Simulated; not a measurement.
# NaH: energies, forces and stress near the listed structure

Aim: see how energy, forces, stress and gap of NaH answer to random distortions, further strains and shifts, other functionals. Nothing is relaxed unless a step says so.

Program: an electronic-structure code. Level of theory: DFT PBE, scalar-relativistic, plane waves, PAW. These are calculated values, not measurements.

1 further run of the same task is left out (set aside as unsound or not needed).

## Step 1: The starting structure

The structure is cubic, space group Fm-3m (No. 225). The conventional cell has a = 4.880 Å, b = 4.880 Å, c = 4.880 Å, α = 90.00°, β = 90.00°, γ = 90.00°. Na (site symmetry m-3m) is surrounded by 6 H at 2.44 Å. Around H (site symmetry m-3m) lie 6 Na at 2.44 Å.

As a file:

```
Na H
1.0
     0.00000    2.44000    2.44000
     2.44000    0.00000    2.44000
     2.44000    2.44000    0.00000
Na H
1 1
Direct
  0.00000 0.00000 0.00000
  0.50000 0.50000 0.50000
```

The structure comes from the Crystallography Open Database.

## Step 2: Another functional, on a distorted cell: PBEsol

What differs from the listed cell: strain xx, yy, zz, yz, xz, xy = +4.4, +4.4, +4.4, +0.0, +0.0, +0.0 %.

Input file input.yaml:

```yaml
crystal:
  lattice:
    - [0.0, 2.5463596, 2.5463596]
    - [2.5463596, 0.0, 2.5463596]
    - [2.5463596, 2.5463596, 0.0]
  atoms:
    - { symbol: Na, position: [0.0, 0.0, 0.0] }
    - { symbol: H, position: [0.5, 0.5, 0.5] }
basis:
  ecutwfc: 420
kpoints:
  mp_grid: { grid: [8, 8, 8] }
hamiltonian:
  xc: pbesol
scf:
  occupations: { method: gaussian, width: 0.02 }
output:
  forces: true
  stress: true
  eigenvalues: true
```

Started as:

```sh
$ dft run input.yaml --threads 1 --pin off --max-ram 1331MiB --backend cpu --events-out ev --progress --plain --runs-dir out
```

The program printed, shortened:

```text
Warning: RAYON_NUM_THREADS=1 ignored (pool sized by the plan → 1); use --threads N
[...]
Pseudopotentials: kind: paw
Pseudopotential: Na, paw, valence charge 9, recommended cutoff 420 eV (normal), Na.paw
Pseudopotential: H, paw, valence charge 1, recommended cutoff 420 eV (normal), H.paw
Functional definition: PBEsol
[...]
Crystal: 2 atoms, lattice volume = 33.021 Å³
Basis set: ecut = 420 eV, 645 PW (Γ), exchange–correlation on 50×50×50 points (8 copies of the dense FFT grid, shifted against one another)
Bands: 9, of which v1, the nominal top of the filled ones, is band 5 counted from 1 (4 counted from 0)
Symmetry: 48 space group operations
Space group: Fm-3m (ITA 225), of the structure as read, at distance tolerance 3.2e-5 Å
k-points: 29 of 512
[...]
SCF iter   1: F=—  HF=-1491.852523 eV  |F-HF|=—  |Δ(HF+E_count)|=         —  Δρ=5.62e-3  dr2=9.25e-3  ethr=1.77e-3  ⟨swp⟩=5.9  Hψ=1742  notcnv=0
[...]
SCF iter   6: F=-1491.848625 eV  HF=-1491.848625 eV  |F-HF|=2.86e-11  |Δ(HF+E_count)|=   2.28e-9  Δρ=5.95e-7  dr2=4.84e-11  ethr=1.41e-10  ⟨swp⟩=2.0  Hψ=735  notcnv=0
[...]
SCF converged after 6 iterations
Free energy (F): -1491.848625 eV
[...]
E sigma→0 (E₀):  -1491.848625 eV
Fermi energy:    1.777903 eV
[...]
--- Forces (eV/Å), atoms counted from 1 ---
  atom   1  Na    -0.00000000     0.00000000     0.00000000
  atom   2  H      0.00000000    -0.00000000     0.00000000
[...]
--- Stress (GPa, compression-positive) ---
       -3.119958      -0.000000      -0.000000
       -0.000000      -3.119958       0.000000
        0.000000      -0.000000      -3.119958
  P = ⅓ Tr σ = -3.1200 GPa (-31.200 kbar)
--- Band table (eV; the first three rows and the last of 29) ---
  k-point 0: bands = ["-50.1250", "-22.1816", "-22.1816", "-22.1816", "-3.1695", "9.2274", "14.3699", "14.3699", "14.3699"]
[...]
```

Run time: 1.8 s. Hardware: 1 thread of an x86-64 CPU, shared host; peak memory 0.28 GiB.

## Step 3: Changing settings: starting moments, spin_polarized true

Edit input.yaml of step 2 so:

```diff
@@ -6,4 +6,4 @@
   atoms:
-    - { symbol: Na, position: [0.0, 0.0, 0.0] }
-    - { symbol: H, position: [0.5, 0.5, 0.5] }
+    - { symbol: Na, position: [0.0, 0.0, 0.0], spin: 0.2 }
+    - { symbol: H, position: [0.5, 0.5, 0.5], spin: 0.2 }
 basis:
@@ -18,3 +18,5 @@
   forces: true
+  eigenvalues: true
   stress: true
-  eigenvalues: true
+magnetization:
+  spin_polarized: true
```

Started as:

```sh
$ dft run input.yaml --threads 1 --pin off --max-ram 1331MiB --backend cpu --events-out ev --progress --plain --runs-dir out
```

The program printed, shortened:

```text
Warning: RAYON_NUM_THREADS=1 ignored (pool sized by the plan → 1); use --threads N
[...]
Pseudopotentials: kind: paw
Pseudopotential: Na, paw, valence charge 9, recommended cutoff 420 eV (normal), Na.paw
Pseudopotential: H, paw, valence charge 1, recommended cutoff 420 eV (normal), H.paw
Functional definition: PBEsol
[...]
Crystal: 2 atoms, lattice volume = 33.021 Å³
Basis set: ecut = 420 eV, 645 PW (Γ), exchange–correlation on 50×50×50 points (8 copies of the dense FFT grid, shifted against one another)
Bands: 10, of which v1, the nominal top of the filled ones, is band 5 counted from 1 (4 counted from 0)
Symmetry: 48 space group operations
Space group: Fm-3m (ITA 225), of the structure as read, at distance tolerance 3.2e-5 Å
Magnetic group: BNS 225.116 (UNI 1618), of the structure as read, at distance tolerance 3.2e-5 Å
k-points: 29 of 512
[...]
Starting moments: Σ|m| = 0.4 μB on 2 of 2 sites
[...]
WARN: the starting moments were not kept: the SCF closed with an absolute magnetisation of 1.5e-7 μB, where they sum to 0.4 μB in size (2 sites). That is at most 0.1 of that sum. Measured as dr2_m measures the in/out step, that magnetisation stands 6.1e-15 eV from none, at or under the [...]
SCF converged after 13 iterations
Magnetization: 0.0000 μB (5.0000 up, 5.0000 down)
Absolute magnetization: 0.0000 μB (∫|ρ↑−ρ↓|, with the PAW one-centre terms)
Spin contamination: 0.0000 ħ² per cell (⟨S²⟩ above its minimum at these occupations)
Per-site moments (μB) at R_I (Å): [(-8.692685294083047e-9, 1.0503733350000002), (6.021580141525386e-8, 1.0503733350000002)]
Free energy (F): -1491.848625 eV
[...]
E sigma→0 (E₀):  -1491.848625 eV
Fermi energy:    1.777902 eV
[...]
--- Forces (eV/Å), atoms counted from 1 ---
  atom   1  Na    -0.00000000     0.00000000    -0.00000000
  atom   2  H      0.00000000    -0.00000000    -0.00000000
[...]
--- Stress (GPa, compression-positive) ---
       -3.119956      -0.000000      -0.000000
        0.000000      -3.119956      -0.000000
        0.000000       0.000000      -3.119956
  P = ⅓ Tr σ = -3.1200 GPa (-31.200 kbar)
--- Band table (eV; the first three rows and the last of 58) ---
  k-point 0 ↑: bands = ["-50.1250", "-22.1816", "-22.1816", "-22.1816", "-3.1695", "9.2274", "14.3699", "14.3699", "14.3699", "14.9842"]
[...]
```

Run time: 4.3 s. Hardware: 1 thread of an x86-64 CPU, shared host; peak memory 0.28 GiB.

| run | ending | energy change | pressure (GPa) | gap (eV) | force (eV/Å) | cycles | time |
| --- | --- | --- | --- | --- | --- | --- | --- |
| step 2 | converged | 0 | -3.1 | 3.33 | 0.00 | 6 | 1.8 s |
| variant | converged | 0.0 meV/atom | -3.1 | 3.33 | 0.00 | 13 | 4.3 s |

With the changed spin polarisation the energy stays within 0.5 meV/atom: no moment survives, so both runs end on the same non-magnetic state.

## Step 4: Another functional, on a distorted cell: PBEsol

What differs from the listed cell: strain xx, yy, zz, yz, xz, xy = +1.4, +1.4, +1.4, +0.0, +0.0, +0.0 %.

Edit input.yaml of step 2 so:

```diff
@@ -2,5 +2,5 @@
   lattice:
-    - [0.0, 2.5463596, 2.5463596]
-    - [2.5463596, 0.0, 2.5463596]
-    - [2.5463596, 2.5463596, 0.0]
+    - [0.0, 2.4732572, 2.4732572]
+    - [2.4732572, 0.0, 2.4732572]
+    - [2.4732572, 2.4732572, 0.0]
   atoms:
@@ -20 +20,6 @@
   eigenvalues: true
+  populations: true
+  write_density: true
+  write_potential: true
+  elf: true
+  volumetric_format: npy
```

Started as:

```sh
$ dft run input.yaml --threads 1 --pin off --max-ram 1331MiB --backend cpu --events-out ev --progress --plain --runs-dir out
```

The program printed:

```text
Warning: RAYON_NUM_THREADS=1 ignored (pool sized by the plan → 1); use --threads N
Engine: dft, x86_64-unknown-linux-gnu
Pseudopotentials: kind: paw
Pseudopotential: Na, paw, valence charge 9, recommended cutoff 420 eV (normal), Na.paw
Pseudopotential: H, paw, valence charge 1, recommended cutoff 420 eV (normal), H.paw
Functional definition: PBEsol
  exchange = pbesol_x
  correlation = pbesol_c
Crystal: 2 atoms, lattice volume = 30.258 Å³
Basis set: ecut = 420 eV, 609 PW (Γ), exchange–correlation on 48×48×48 points (8 copies of the dense FFT grid, shifted against one another)
Bands: 9, of which v1, the nominal top of the filled ones, is band 5 counted from 1 (4 counted from 0)
Symmetry: 48 space group operations
Space group: Fm-3m (ITA 225), of the structure as read, at distance tolerance 3.1e-5 Å
k-points: 29 of 512
Non-local potential: Na, projectors of the file, l = 0: 3, l = 1: 2, l = 2: 1
Non-local potential: H, projectors of the file, l = 0: 2, l = 1: 1
PAW form: soft (Blöchl's): semilocal exchange-correlation on the pseudo side does not see the compensation charge
PAW frozen core: Na, regenerated for the run's functional, and the local potential with it (the file was generated under x = pbe(κ = 0.804, μ = 0.2195149727645171), c = pbe(β = 0.06672455060314922))
PAW one-centre angular grid: Na, 110 points (default); XC on 64 Gauss nodes
PAW one-centre angular grid: H, 110 points (default); XC on 64 Gauss nodes
Initial density: superposition of atomic densities (neutral atoms: chi_scale 0, normalization atom), corrected by the library's trained network
Initial wavefunctions: pseudopotential atomic-orbital guess
Functional: x = pbesol(κ = 0.804, μ = 0.12345679012345678), c = pbesol(β = 0.046)
SCF iter   1: F=—  HF=-1491.896982 eV  |F-HF|=—  |Δ(HF+E_count)|=         —  Δρ=6.12e-3  dr2=9.94e-3  ethr=1.77e-3  ⟨swp⟩=5.9  Hψ=1748  notcnv=0
preconditioner: auto → none  [insulator: Δε(μ)=3.361 eV  Ē_g=10.489 eV  σ=0.020 eV  W_gap=1.00  n_scr=8 (ndim 8)  ℏωp=9.5 eV  f_vac=0.000  D(μ)=0.00/eV (n_scr^D=0)  ε∞_Penn≈1.8]
SCF iter   2: F=—  HF=-1491.893125 eV  |F-HF|=—  |Δ(HF+E_count)|=   3.86e-3  Δρ=1.71e-3  dr2=7.89e-4  ethr=9.94e-5  ⟨swp⟩=2.0  Hψ=586  notcnv=0
SCF iter   3: F=—  HF=-1491.892870 eV  |F-HF|=—  |Δ(HF+E_count)|=   2.55e-4  Δρ=8.40e-5  dr2=1.49e-6  ethr=7.89e-6  ⟨swp⟩=2.1  Hψ=320  notcnv=0
SCF iter   4: F=—  HF=-1491.892862 eV  |F-HF|=—  |Δ(HF+E_count)|=   7.99e-6  Δρ=1.88e-5  dr2=7.36e-8  ethr=1.49e-8  ⟨swp⟩=2.0  Hψ=298  notcnv=0
iter 5 did not close the SCF: its close was put off for the readings that it lacked (scf_convergence_deferred on its scf_iter line)
SCF iter   5: F=-1491.892862 eV  HF=-1491.892862 eV  |F-HF|=3.96e-11  |Δ(HF+E_count)|=   1.78e-7  Δρ=3.82e-6  dr2=3.08e-9  ethr=7.36e-10  ⟨swp⟩=2.0  Hψ=290  notcnv=0
SCF iter   6: F=-1491.892862 eV  HF=-1491.892862 eV  |F-HF|=2.93e-11  |Δ(HF+E_count)|=  8.40e-10  Δρ=4.38e-7  dr2=1.73e-11  ethr=3.08e-11  ⟨swp⟩=4.0  Hψ=1134  notcnv=0
SCF 1 converged in 6 iterations: F = -1491.892862 eV  dr2 = 1.73e-11
SCF converged after 6 iterations
Free energy (F): -1491.892862 eV
Harris-Foulkes:  -1491.892862 eV  (|F-HF|=2.93e-11)
Internal energy: -1491.892862 eV  (E = F + TS)
E sigma→0 (E₀):  -1491.892862 eV
Fermi energy:    2.232802 eV
--- Per-component energies (eV) ---
  E_band       = -230.281081
  E_kinetic    = 133.279763
  E_local      = -1351.232562  (includes V_loc(G=0)·N_el)
  E_nonlocal   = 117.141589
  E_hartree    = 485.340296
  E_xc         = -46.904952
  E_vxc        = -60.730984  (∫ρ·V_xc dr)
  E_paw        = -253.798953  (= ΣΔE_a)
  E_vpaw       = -39.418232  (= ΣTr[D̂ρ^β])
  E_aug_tail   = -0.001274  (compensation charges beyond the density's cutoff)
  E_ewald      = -575.771463
  E_core_change = 0.054694  (= ΣΔE_core)
  E_smearing   = -0.000000  (= −TS)
  E_closure    = -0.000000  (closes the sum)
  Σ components = -1491.892862   (vs F -1491.892862, Δ=0.00e0)
--- Forces (eV/Å), atoms counted from 1 ---
  atom   1  Na    -0.00000000     0.00000000     0.00000000
  atom   2  H      0.00000000     0.00000000     0.00000000
  max |Σ_I F_I| component: 1.05e-30 eV/Å
--- Stress (GPa, compression-positive) ---
       -1.915262       0.000000      -0.000000
       -0.000000      -1.915262       0.000000
       -0.000000       0.000000      -1.915262
  P = ⅓ Tr σ = -1.9153 GPa (-19.153 kbar)
--- Band table (eV; the first three rows and the last of 29) ---
  k-point 0: bands = ["-49.5760", "-21.6271", "-21.6271", "-21.6271", "-3.0139", "10.3223", "15.3714", "15.3714", "15.3714"]
  k-point 1: bands = ["-49.5753", "-21.6382", "-21.6284", "-21.6284", "-2.7584", "9.4985", "12.8272", "14.5862", "14.5862"]
  k-point 2: bands = ["-49.5735", "-21.6651", "-21.6317", "-21.6317", "-2.0306", "7.3022", "11.3935", "13.8487", "13.8487"]
  k-point 28: bands = ["-49.5694", "-21.6739", "-21.6739", "-21.6545", "0.5019", "6.1347", "6.1347", "8.3399", "15.9660"]
--- Löwdin populations: 2 sites ---
  site symbol       q [e]
     0     Na      8.4294
     1      H      1.5435
  spilling = 0.002712 (of n_electrons = 10.000000)
```

It took 2.3 s on 1 thread of an x86-64 CPU, shared host; peak memory 0.29 GiB.

Per atom:

| atom | Löwdin electrons |
| --- | --- |
| Na1 | 8.43 |
| H2 | 1.54 |

The maps below are laid out on this run's own conventional cell (a, b, c = 4.947, 4.947, 4.947 Å).

Density in a lattice plane of the grid's cell (edges 4.95 and 4.95 Å, at 0.000 of the third edge), which holds Na and H.

Ten even steps from '0' (0.03 e/Å³) to '9' (20.70 e/Å³):
```
752000000000000000000025
210000000000000000000002
000000000000000000000000
000000000000000000000000
000000000000000000000000
000000000000000000000000
000000000000000000000000
000000000001220000000000
000000000025752000000000
000000000148984100000000
000000000025752000000000
000000000002210000000000
000000000000000000000000
000000000000000000000000
000000000000000000000000
000000000000000000000000
000000000000000000000000
220000000000000000000001
752000000000000000000025
984100000000000000000148
```
Columns run along the first of these edges and rows up along the second, over one cell in 24 and 20 even steps from the bottom left corner. Atoms in the plane (fractional): Na at (0.00, 0.00), Na at (0.50, 0.50), H at (0.00, 0.50), H at (0.50, 0.00).

ELF in the same plane.

Ten even steps from ' ' (0.02) to '@' (1.00):
```
--==++++::  ..++@@@@@@@@@@@@@@@@@@++..  ::++++==
++++++--    ..++@@@@@@@@@@@@@@@@@@++..    --++++
==--::      ..==##@@@@@@@@@@@@@@##==        ::--
              ::==****######****==::            
........          ..............          ......
####****==::                          ::==****##
@@@@@@@@##==..      ::--==--::        ==##@@@@@@
@@@@@@@@@@++..    --++++++++++--    ..++@@@@@@@@
@@@@@@@@@@++..  ::++++==--==++++::  ..++@@@@@@@@
@@@@@@@@@@++..  ::++++::..::++++::  ..++@@@@@@@@
@@@@@@@@@@++..  ::++++==--==++++::  ..++@@@@@@@@
@@@@@@@@@@++..    --++++++++++--    ..++@@@@@@@@
@@@@@@@@##==        ::--==--::      ..==##@@@@@@
####****==::                          ::==****##
........          ..............          ......
              ::==****######****==::            
==--::        ==##@@@@@@@@@@@@@@##==..      ::--
++++++--    ..++@@@@@@@@@@@@@@@@@@++..    --++++
--==++++::  ..++@@@@@@@@@@@@@@@@@@++..  ::++++==
..::++++::  ..++@@@@@@@@@@@@@@@@@@++..  ::++++::
```
Columns run along the first of these edges and rows up along the second, over one cell in 24 and 20 even steps from the bottom left corner. Atoms in the plane (fractional): Na at (0.00, 0.00), Na at (0.50, 0.50), H at (0.00, 0.50), H at (0.50, 0.00).

Both are smooth fields of the valence electrons: close to the nuclei they are not physical.

The highest ELF values outside the cores: 1.00 at H.

## Step 5: A change within the space group

Against the listed cell: strain xx, yy, zz, yz, xz, xy = -0.8, -0.8, -0.8, +0.0, +0.0, +0.0 %.

Edit input.yaml of step 4 so:

```diff
@@ -2,5 +2,5 @@
   lattice:
-    - [0.0, 2.4732572, 2.4732572]
-    - [2.4732572, 0.0, 2.4732572]
-    - [2.4732572, 2.4732572, 0.0]
+    - [0.0, 2.4194552, 2.4194552]
+    - [2.4194552, 0.0, 2.4194552]
+    - [2.4194552, 2.4194552, 0.0]
   atoms:
@@ -13,3 +13,3 @@
 hamiltonian:
-  xc: pbesol
+  xc: pbe
 scf:
@@ -20,3 +20,2 @@
   eigenvalues: true
-  populations: true
   write_density: true
```

Started as:

```sh
$ dft run input.yaml --threads 1 --pin off --max-ram 1331MiB --backend cpu --events-out ev --progress --plain --runs-dir out
```

The program printed, shortened:

```text
Warning: RAYON_NUM_THREADS=1 ignored (pool sized by the plan → 1); use --threads N
[...]
Pseudopotentials: kind: paw
Pseudopotential: Na, paw, valence charge 9, recommended cutoff 420 eV (normal), Na.paw
Pseudopotential: H, paw, valence charge 1, recommended cutoff 420 eV (normal), H.paw
Functional definition: PBE
[...]
Crystal: 2 atoms, lattice volume = 28.326 Å³
Basis set: ecut = 420 eV, 537 PW (Γ), exchange–correlation on 48×48×48 points (8 copies of the dense FFT grid, shifted against one another)
Bands: 9, of which v1, the nominal top of the filled ones, is band 5 counted from 1 (4 counted from 0)
Symmetry: 48 space group operations
Space group: Fm-3m (ITA 225), of the structure as read, at distance tolerance 3.0e-5 Å
k-points: 29 of 512
[...]
SCF iter   1: F=—  HF=-1502.680693 eV  |F-HF|=—  |Δ(HF+E_count)|=         —  Δρ=4.85e-4  dr2=5.04e-5  ethr=1.77e-3  ⟨swp⟩=6.0  Hψ=1772  notcnv=0
[...]
SCF iter   7: F=-1502.680546 eV  HF=-1502.680546 eV  |F-HF|=9.92e-9  |Δ(HF+E_count)|=   9.35e-8  Δρ=8.44e-6  dr2=1.68e-8  ethr=1.00e-9  ⟨swp⟩=7.0  Hψ=1015  notcnv=0
[...]
SCF converged after 7 iterations
Free energy (F): -1502.680546 eV
[...]
E sigma→0 (E₀):  -1502.680546 eV
Fermi energy:    2.684027 eV
[...]
--- Forces (eV/Å), atoms counted from 1 ---
  atom   1  Na    -0.00000000     0.00000000     0.00000000
  atom   2  H      0.00000000     0.00000000     0.00000000
[...]
--- Stress (GPa, compression-positive) ---
       -0.100404       0.000000       0.000000
        0.000000      -0.100404       0.000000
        0.000000       0.000000      -0.100404
  P = ⅓ Tr σ = -0.1004 GPa (-1.004 kbar)
--- Band table (eV; the first three rows and the last of 29) ---
  k-point 0: bands = ["-49.4273", "-21.3068", "-21.3068", "-21.3068", "-2.7929", "11.1938", "16.3748", "16.3748", "16.3748"]
[...]
```

Run time: 2.4 s. Hardware: 1 thread of an x86-64 CPU, shared host; peak memory 0.28 GiB.

Axes a, b and c in the maps are those of this run's conventional cell (a, b, c = 4.839, 4.839, 4.839 Å).

Density in a lattice plane of the grid's cell (edges 4.84 and 4.84 Å, at 0.000 of the third edge), which holds Na and H.

Values in e/Å³, 12 rows by 12 columns:
```
 8.84  3.06  0.20  0.07  0.14  0.37  0.65  0.37  0.14  0.07  0.20  3.10
 0.42  0.20  0.06  0.04  0.08  0.14  0.19  0.14  0.08  0.04  0.06  0.20
 0.08  0.07  0.04  0.03  0.04  0.07  0.08  0.07  0.04  0.03  0.04  0.07
 0.19  0.14  0.08  0.04  0.06  0.20  0.42  0.20  0.06  0.04  0.08  0.14
 0.65  0.37  0.14  0.07  0.20  3.06  8.84  3.10  0.20  0.07  0.14  0.37
 1.80  0.65  0.19  0.08  0.42  8.84 20.75  8.84  0.42  0.08  0.19  0.65
 0.65  0.37  0.14  0.07  0.20  3.10  8.84  3.06  0.20  0.07  0.14  0.37
 0.19  0.14  0.08  0.04  0.06  0.20  0.42  0.20  0.06  0.04  0.08  0.14
 0.08  0.07  0.04  0.03  0.04  0.07  0.08  0.07  0.04  0.03  0.04  0.07
 0.42  0.20  0.06  0.04  0.08  0.14  0.19  0.14  0.08  0.04  0.06  0.20
 8.84  3.10  0.20  0.07  0.14  0.37  0.65  0.37  0.14  0.07  0.20  3.06
20.75  8.84  0.42  0.08  0.19  0.65  1.80  0.65  0.19  0.08  0.42  8.84
```
Columns run along the first of these edges and rows up along the second, over one cell in 12 and 12 even steps from the bottom left corner. Atoms in the plane (fractional): Na at (0.00, 0.00), Na at (0.50, 0.50), H at (0.00, 0.50), H at (0.50, 0.00).

ELF in the same plane.

Values, 12 rows by 12 columns:
```
0.53 0.60 0.18 0.12 0.93 1.00 1.00 1.00 0.93 0.12 0.18 0.60
0.32 0.18 0.02 0.10 0.69 0.93 0.94 0.93 0.69 0.10 0.02 0.18
0.11 0.12 0.10 0.06 0.10 0.12 0.11 0.12 0.10 0.06 0.10 0.12
0.94 0.93 0.69 0.10 0.02 0.18 0.32 0.18 0.02 0.10 0.69 0.93
1.00 1.00 0.93 0.12 0.18 0.60 0.53 0.60 0.18 0.12 0.93 1.00
1.00 1.00 0.94 0.11 0.32 0.53 0.15 0.53 0.32 0.11 0.94 1.00
1.00 1.00 0.93 0.12 0.18 0.60 0.53 0.60 0.18 0.12 0.93 1.00
0.94 0.93 0.69 0.10 0.02 0.18 0.32 0.18 0.02 0.10 0.69 0.93
0.11 0.12 0.10 0.06 0.10 0.12 0.11 0.12 0.10 0.06 0.10 0.12
0.32 0.18 0.02 0.10 0.69 0.93 0.94 0.93 0.69 0.10 0.02 0.18
0.53 0.60 0.18 0.12 0.93 1.00 1.00 1.00 0.93 0.12 0.18 0.60
0.15 0.53 0.32 0.11 0.94 1.00 1.00 1.00 0.94 0.11 0.32 0.53
```
Columns run along the first of these edges and rows up along the second, over one cell in 12 and 12 even steps from the bottom left corner. Atoms in the plane (fractional): Na at (0.00, 0.00), Na at (0.50, 0.50), H at (0.00, 0.50), H at (0.50, 0.00).

Both are smooth fields of the valence electrons: close to the nuclei they are not physical.

Maxima of ELF outside the ion cores: 1.00 at H.

[end of part 1 of 2]
